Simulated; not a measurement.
**Ionising plutonium step by step, Pu²⁴⁺ to Pu⁴⁷⁺**

Wanted: the ionisation ladder of plutonium and its errors against NIST. Each value is a difference of total energies (Δ-SCF).

Program: a radial shooting solver on a logarithmic mesh, Libxc functionals. Level of theory: scalar-relativistic Kohn-Sham, r2SCAN, spin-polarised, spherical densities, finite nucleus; open shells are filled with parallel spins first. These are calculated values, not measurements, unless marked.

## (1) The system

```
element             : plutonium (Z = 94)
charges             : 24 to 47
first configuration : [Xe] 4f14 5d2
last configuration  : [Kr] 4d10 4f1
```

The outer shells:

Pu²⁴⁺
```
[Xe] core
4f [↑↓][↑↓][↑↓][↑↓][↑↓][↑↓][↑↓]
5d [↑ ][↑ ][  ][  ][  ]
```

Pu⁴⁷⁺
```
[Kr] core
4d [↑↓][↑↓][↑↓][↑↓][↑↓]
4f [↑ ][  ][  ][  ][  ][  ][  ]
```

## (2) Pu²⁴⁺, [Xe] 4f14 5d2

Settings of this run:

```text
Z 94
configuration [Xe] 4f14 5d2
relativity scalar-relativistic
functional r2scan,r2scan
spin polarised
nucleus finite rms 5.8948 fm
c 137.035999084
```

## (3) Pu²⁵⁺, [Xe] 4f14 5d1

Changes since step 2:

```diff
@@ -1,3 +1,3 @@
 Z 94
-configuration [Xe] 4f14 5d2
+configuration [Xe] 4f14 5d1 6s0 6p0
 relativity scalar-relativistic
```

## (4) Pu²⁶⁺, [Xe] 4f14

Changes since step 3:

```diff
@@ -1,3 +1,3 @@
 Z 94
-configuration [Xe] 4f14 5d1 6s0 6p0
+configuration [Xe] 4f14
 relativity scalar-relativistic
```

## (5) Pu²⁷⁺, [Kr] 4d10 4f14 5s2 5p5

Changes since step 4:

```diff
@@ -1,3 +1,3 @@
 Z 94
-configuration [Xe] 4f14
+configuration [Kr] 4d10 4f14 5s2 5p5
 relativity scalar-relativistic
```

## (6) Pu²⁸⁺, [Kr] 4d10 4f14 5s2 5p4

Settings of this run:

```text
Z 94
configuration [Kr] 4d10 4f14 5s2 5p4 6s0 5d0
relativity scalar-relativistic
functional r2scan,r2scan
spin polarised
nucleus finite rms 5.8948 fm
c 137.035999084
```

## (7) Pu²⁹⁺, [Kr] 4d10 4f14 5s2 5p3

Settings of this run:

```text
Z 94
configuration [Kr] 4d10 4f14 5s2 5p3
relativity scalar-relativistic
functional r2scan,r2scan
spin polarised
nucleus finite rms 5.8948 fm
c 137.035999084
```

## (8) Pu³⁰⁺, [Kr] 4d10 4f14 5s2 5p2

Settings of this run:

```text
Z 94
configuration [Kr] 4d10 4f14 5s2 5p2
relativity scalar-relativistic
functional r2scan,r2scan
spin polarised
nucleus finite rms 5.8948 fm
c 137.035999084
```

## (9) Pu³¹⁺, [Kr] 4d10 4f14 5s2 5p1

Settings of this run:

```text
Z 94
configuration [Kr] 4d10 4f14 5s2 5p1
relativity scalar-relativistic
functional r2scan,r2scan
spin polarised
nucleus finite rms 5.8948 fm
c 137.035999084
```

## (10) Pu³²⁺, [Kr] 4d10 4f14 5s2

Settings of this run:

```text
Z 94
configuration [Kr] 4d10 4f14 5s2
relativity scalar-relativistic
functional r2scan,r2scan
spin polarised
nucleus finite rms 5.8948 fm
c 137.035999084
```

## (11) Pu³³⁺, [Kr] 4d10 4f14 5s1

Settings of this run:

```text
Z 94
configuration [Kr] 4d10 4f14 5s1 5p0 6s0
relativity scalar-relativistic
functional r2scan,r2scan
spin polarised
nucleus finite rms 5.8948 fm
c 137.035999084
```

## (12) Pu³⁴⁺, [Kr] 4d10 4f14

Settings of this run:

```text
Z 94
configuration [Kr] 4d10 4f14
relativity scalar-relativistic
functional r2scan,r2scan
spin polarised
nucleus finite rms 5.8948 fm
c 137.035999084
```

## (13) Pu³⁵⁺, [Kr] 4d10 4f13

Changes since step 12:

```diff
@@ -1,3 +1,3 @@
 Z 94
-configuration [Kr] 4d10 4f14
+configuration [Kr] 4d10 4f13
 relativity scalar-relativistic
```

## (14) Pu³⁶⁺, [Kr] 4d10 4f12

Changes since step 13:

```diff
@@ -1,3 +1,3 @@
 Z 94
-configuration [Kr] 4d10 4f13
+configuration [Kr] 4d10 4f12 5s0 5p0
 relativity scalar-relativistic
```

## (15) Pu³⁷⁺, [Kr] 4d10 4f11

Settings of this run:

```text
Z 94
configuration [Kr] 4d10 4f11
relativity scalar-relativistic
functional r2scan,r2scan
spin polarised
nucleus finite rms 5.8948 fm
c 137.035999084
```

## (16) Pu³⁸⁺, [Kr] 4d10 4f10

Changes since step 15:

```diff
@@ -1,3 +1,3 @@
 Z 94
-configuration [Kr] 4d10 4f11
+configuration [Kr] 4d10 4f10
 relativity scalar-relativistic
```

## (17) Pu³⁹⁺, [Kr] 4d10 4f9

Changes since step 16:

```diff
@@ -1,3 +1,3 @@
 Z 94
-configuration [Kr] 4d10 4f10
+configuration [Kr] 4d10 4f9
 relativity scalar-relativistic
```

## (18) Pu⁴⁰⁺, [Kr] 4d10 4f8

Changes since step 17:

```diff
@@ -1,3 +1,3 @@
 Z 94
-configuration [Kr] 4d10 4f9
+configuration [Kr] 4d10 4f8
 relativity scalar-relativistic
```

## (19) Pu⁴¹⁺, [Kr] 4d10 4f7

Changes since step 18:

```diff
@@ -1,3 +1,3 @@
 Z 94
-configuration [Kr] 4d10 4f8
+configuration [Kr] 4d10 4f7
 relativity scalar-relativistic
```

## (20) Pu⁴²⁺, [Kr] 4d10 4f6

Changes since step 19:

```diff
@@ -1,3 +1,3 @@
 Z 94
-configuration [Kr] 4d10 4f7
+configuration [Kr] 4d10 4f6 5s0 5p0
 relativity scalar-relativistic
```

## (21) Pu⁴³⁺, [Kr] 4d10 4f5

Settings of this run:

```text
Z 94
configuration [Kr] 4d10 4f5
relativity scalar-relativistic
functional r2scan,r2scan
spin polarised
nucleus finite rms 5.8948 fm
c 137.035999084
```

## (22) Pu⁴⁴⁺, [Kr] 4d10 4f4

Changes since step 21:

```diff
@@ -1,3 +1,3 @@
 Z 94
-configuration [Kr] 4d10 4f5
+configuration [Kr] 4d10 4f4 5s0 5p0
 relativity scalar-relativistic
```

## (23) Pu⁴⁵⁺, [Kr] 4d10 4f3

Settings of this run:

```text
Z 94
configuration [Kr] 4d10 4f3
relativity scalar-relativistic
functional r2scan,r2scan
spin polarised
nucleus finite rms 5.8948 fm
c 137.035999084
```

## (24) Pu⁴⁶⁺, [Kr] 4d10 4f2

Changes since step 23:

```diff
@@ -1,3 +1,3 @@
 Z 94
-configuration [Kr] 4d10 4f3
+configuration [Kr] 4d10 4f2
 relativity scalar-relativistic
```

## (25) Pu⁴⁷⁺, [Kr] 4d10 4f1

Changes since step 24:

```diff
@@ -1,3 +1,3 @@
 Z 94
-configuration [Kr] 4d10 4f2
+configuration [Kr] 4d10 4f1
 relativity scalar-relativistic
```

Q: Predict the outcome of this session. Wanted: for each run, species; configuration; Δ-SCF; −ε(HOMO); NIST; error.

**Answer**, as computed:

| species | configuration | Δ-SCF (eV) | −ε(HOMO) (eV) | NIST (eV) | error (%) |
| --- | --- | --- | --- | --- | --- |
| Pu²⁴⁺ | [Xe] 4f14 5d2 | 632.26 | 617.76 | 637 (theory) | -0.7 |
| Pu²⁵⁺ | [Xe] 4f14 5d1 | 662.02 | 647.59 | 668 (theory) | -0.9 |
| Pu²⁶⁺ | [Xe] 4f14 | 831.20 | 815.67 | 820 (theory) | +1.4 |
| Pu²⁷⁺ | [Kr] 4d10 4f14 5s2 5p5 | 863.28 | 847.99 | 850 (theory) | +1.6 |
| Pu²⁸⁺ | [Kr] 4d10 4f14 5s2 5p4 | 894.80 | 879.81 | 890 (theory) | +0.5 |
| Pu²⁹⁺ | [Kr] 4d10 4f14 5s2 5p3 | 939.20 | 923.23 | 930 (theory) | +1.0 |
| Pu³⁰⁺ | [Kr] 4d10 4f14 5s2 5p2 | 972.24 | 956.54 | 1030 (theory) | -5.6 |
| Pu³¹⁺ | [Kr] 4d10 4f14 5s2 5p1 | 1004.6 | 989.29 | 1070 (theory) | -6.1 |
| Pu³²⁺ | [Kr] 4d10 4f14 5s2 | 1175.3 | 1159.0 | 1180 (theory) | -0.4 |
| Pu³³⁺ | [Kr] 4d10 4f14 5s1 | 1215.8 | 1199.3 | 1220 (theory) | -0.3 |
| Pu³⁴⁺ | [Kr] 4d10 4f14 | 1442.4 | 1410.7 | 1340 (theory) | +7.6 |
| Pu³⁵⁺ | [Kr] 4d10 4f13 | 1507.6 | 1475.4 | 1420 (theory) | +6.2 |
| Pu³⁶⁺ | [Kr] 4d10 4f12 | 1573.7 | 1541.1 | 1500 (theory) | +4.9 |
| Pu³⁷⁺ | [Kr] 4d10 4f11 | 1640.8 | 1607.7 | 1580 (theory) | +3.8 |
| Pu³⁸⁺ | [Kr] 4d10 4f10 | 1708.7 | 1675.2 | 1660 (theory) | +2.9 |
| Pu³⁹⁺ | [Kr] 4d10 4f9 | 1777.4 | 1743.6 | 1740 (theory) | +2.2 |
| Pu⁴⁰⁺ | [Kr] 4d10 4f8 | 1847.0 | 1812.8 | 1820 (theory) | +1.5 |
| Pu⁴¹⁺ | [Kr] 4d10 4f7 | 1941.1 | 1905.7 | 1890 (theory) | +2.7 |
| Pu⁴²⁺ | [Kr] 4d10 4f6 | 2013.9 | 1978.1 | 1990 (theory) | +1.2 |
| Pu⁴³⁺ | [Kr] 4d10 4f5 | 2087.5 | 2051.3 | 2070 (theory) | +0.8 |
| Pu⁴⁴⁺ | [Kr] 4d10 4f4 | 2162.0 | 2125.4 | 2150 (theory) | +0.6 |
| Pu⁴⁵⁺ | [Kr] 4d10 4f3 | 2237.4 | 2200.4 | 2230 (theory) | +0.3 |
| Pu⁴⁶⁺ | [Kr] 4d10 4f2 | 2313.5 | 2276.2 | 2310 (theory) | +0.2 |

What this shows: Reference values: NIST Atomic Spectra Database (exp. measured, semi-emp. semi-empirical, theory a theoretical value adopted there). Per unit of the charge left behind, the cost jumps most at Pu²⁶⁺ ([Xe] 4f14): from 662.02 to 831.20 eV. There the highest level belongs to another shell. Minus the highest eigenvalue gives 98 to 99 % of the Δ-SCF value along the ladder. Open shells are spherical and high-spin; term and fine-structure splittings are not resolved. Spin-orbit splitting is averaged out at the scalar-relativistic level.

Run times: 24 timed runs behind this took 0.18 to 0.27 s of wall time each (median 0.2 s), on one thread (processor not recorded).
